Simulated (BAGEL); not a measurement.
# HF/6-31G(d) (density fitting with cc-pvqz-jkfit, spherical functions) run of CSeO (carbonyl selenide)

What is the vertical ionisation energy of CSeO (carbonyl selenide) at HF/6-31G* (density fitting with cc-pvqz-jkfit, spherical functions)? 

Program for the calculation: BAGEL 1.2.2.

5 further runs of the same task are left out: 2 that didn't finish, 3 set aside as unsound or not needed.

**Measured values to compare with.**

NIST CCCBDB quotes, for the gas: dipole moment 0.75 D.

How close the calculation comes is told below.

**1. The system as given**

The species is CSeO (3 atoms), meant as a singlet with charge 0. SMILES: `O=C=[Se]`. The coordinates come from a PBE0-D4/def2-TZVP relaxation.

Bond lengths: O1–C2 1.149 Å, C2–Se3 1.707 Å. Angles: O1–C2–Se3 180.0°.

**2. The energy at HF/6-31G(d) (density fitting with cc-pvqz-jkfit, spherical functions)**

input.json reads:

```json
{ "bagel": [

{
  "title": "molecule",
  "basis": "6-31gs.json",
  "df_basis": "cc-pvqz-jkfit",
  "angstrom": "true",
  "geometry": [
    { "atom": "O", "xyz": [      -0.819960,       0.994920,      -0.346520 ] },
    { "atom": "C", "xyz": [      -0.114120,       0.138480,      -0.048230 ] },
    { "atom": "Se", "xyz": [       0.934090,      -1.133390,       0.394750 ] }
  ]
},

{
  "title": "hf"
},

{
  "title": "print",
  "file": "orbitals.molden",
  "orbitals": "true"
}

]}
```

The basis set 6-31G* is read from a file made from the Basis Set Exchange's data (not shown).

On the command line:

```bash
$ BAGEL_NUM_THREADS=1 BAGEL input.json > input.out
```

What it wrote:

```text
* using 1 threads per process

  ===============================================================
  ===============================================================

  *** Geometry ***

  { "atom" : "O", "xyz" : [     -1.549500,      1.880126,     -0.654828 ] },
  { "atom" : "C", "xyz" : [     -0.215656,      0.261689,     -0.091141 ] },
  { "atom" : "Se", "xyz" : [      1.765174,     -2.141797,      0.745969 ] },

  Number of auxiliary basis functions:      430

  Since a DF basis is specified, we compute 2- and 3-index integrals:
    o Being stored without compression. Storage requirement is 0.012 GB

  Number of basis functions:       60
  Number of electrons      :       48

    * METHOD: MOLECULE                             0.14

  *** RHF ***

  === Nuclear Repulsion ===
   135.7572335533

      * DIIS with orbital gradients will be used.

  === RHF iteration (6-31gs.json) ===
      0      -2512.15453346          0.02160777           0.04
      1      -2512.18372523          0.02089302           0.03
      2      -2512.27554444          0.00140167           0.03
      3      -2512.27648531          0.00053573           0.03
      4      -2512.27656858          0.00014305           0.03
      5      -2512.27658053          0.00005966           0.04
      6      -2512.27658306          0.00002244           0.04
      7      -2512.27658334          0.00000530           0.04
      8      -2512.27658335          0.00000310           0.04
      9      -2512.27658335          0.00000051           0.04
     10      -2512.27658335          0.00000011           0.03
     11      -2512.27658335          0.00000004           0.04
     12      -2512.27658335          0.00000002           0.03
     13      -2512.27658335          0.00000000           0.03
    * SCF iteration converged.

    * Permanent dipole moment:
           (   -0.093252,     0.113147,    -0.039408) a.u.

    * METHOD: HF                                   0.61

    * METHOD: PRINT                                0.01

  ===============================================================
```

Run time: 1 s. Hardware: 1 thread of Arm Neoverse V2, shared host; peak memory 0.081 GiB.

**3. The doublet cation**

input.json reads:

```json
{ "bagel": [

{
  "title": "molecule",
  "basis": "6-31gs.json",
  "df_basis": "cc-pvqz-jkfit",
  "angstrom": "true",
  "geometry": [
    { "atom": "O", "xyz": [   -0.819960,    0.994920,   -0.346520 ] },
    { "atom": "C", "xyz": [   -0.114120,    0.138480,   -0.048230 ] },
    { "atom": "Se", "xyz": [    0.934090,   -1.133390,    0.394750 ] }
  ]
},
{
  "title": "uhf",
  "charge": 1,
  "nopen": 1
},
{
  "title": "print",
  "file": "orbitals.molden",
  "orbitals": "true"
}

]}
```

The basis set 6-31G* is read from a file made from the Basis Set Exchange's data (not shown).

On the command line:

```bash
$ BAGEL_NUM_THREADS=1 BAGEL input.json > input.out
```

What it wrote:

```text
* using 1 threads per process

  ===============================================================
  ===============================================================

  *** Geometry ***

  { "atom" : "O", "xyz" : [     -1.549500,      1.880126,     -0.654828 ] },
  { "atom" : "C", "xyz" : [     -0.215656,      0.261689,     -0.091141 ] },
  { "atom" : "Se", "xyz" : [      1.765174,     -2.141797,      0.745969 ] },

  Number of auxiliary basis functions:      430

  Since a DF basis is specified, we compute 2- and 3-index integrals:
    o Being stored without compression. Storage requirement is 0.012 GB

  Number of basis functions:       60
  Number of electrons      :       48

    * METHOD: MOLECULE                             0.14

  *** Open-shell HF ***

  === Nuclear Repulsion ===
   135.7572335533

      * DIIS with orbital gradients will be used.

  === UHF iteration (6-31gs.json) ===
      0      -2511.74349761          0.05029381           0.07
      1      -2511.76571717          0.05529507           0.07
      2      -2511.78832276          0.05001723           0.07
      3      -2511.92567290          0.00158312           0.07
      4      -2511.92660860          0.00062986           0.07
      5      -2511.92698310          0.00041734           0.07
      6      -2511.92722966          0.00033930           0.07
      7      -2511.92763702          0.00027128           0.07
      8      -2511.92817692          0.00017984           0.07
      9      -2511.92853147          0.00011035           0.08
     10      -2511.92861498          0.00004653           0.07
     11      -2511.92861883          0.00001371           0.07
     12      -2511.92862000          0.00000776           0.07
     13      -2511.92862049          0.00000474           0.07
     14      -2511.92862121          0.00000398           0.07
     15      -2511.92862158          0.00000249           0.07
     16      -2511.92862194          0.00000191           0.07
     17      -2511.92862211          0.00000086           0.07
     18      -2511.92862212          0.00000072           0.07
     19      -2511.92862212          0.00000054           0.07
     20      -2511.92862212          0.00000028           0.07
     21      -2511.92862213          0.00000010           0.07
     22      -2511.92862213          0.00000004           0.07
     23      -2511.92862213          0.00000002           0.07
     24      -2511.92862213          0.00000000           0.07
    * SCF iteration converged.

    * S^2 (UHF) is 0.8439

    * Permanent dipole moment:
           (   -0.048034,     0.058280,    -0.020299) a.u.

    * METHOD: UHF                                  1.88

    * METHOD: PRINT                                0.01

  ===============================================================
```

Run time: 2.3 s. Hardware: 1 thread of Arm Neoverse V2, shared host; peak memory 0.081 GiB.

**4. Summary of results**

Level: HF/6-31G* (density fitting with cc-pvqz-jkfit, spherical functions).

| quantity | value |
| --- | --- |
| singlet CSeO: total energy | -2512.27658 Eh |
| singlet CSeO: dipole moment | 0.39 D |
| singlet CSeO: HOMO energy | -10.49 eV |
| singlet CSeO: LUMO energy | 3.01 eV |
| singlet CSeO: HOMO–LUMO gap | 13.50 eV |
| doublet cation: total energy | -2511.92862 Eh |
| doublet cation: ⟨S²⟩ | 0.844 |
| vertical ionisation energy (to the doublet cation) | 9.469 eV |

In words: The vertical ionisation energy comes to 9.47 eV (218 kcal/mol). −ε(HOMO) before ionisation, 10.49 eV, is 1.02 eV above this ionisation energy. At HF/6-31G*: The measured dipole moment is 0.75 D (NIST CCCBDB); the computed value is 0.36 D (49 %) too low.
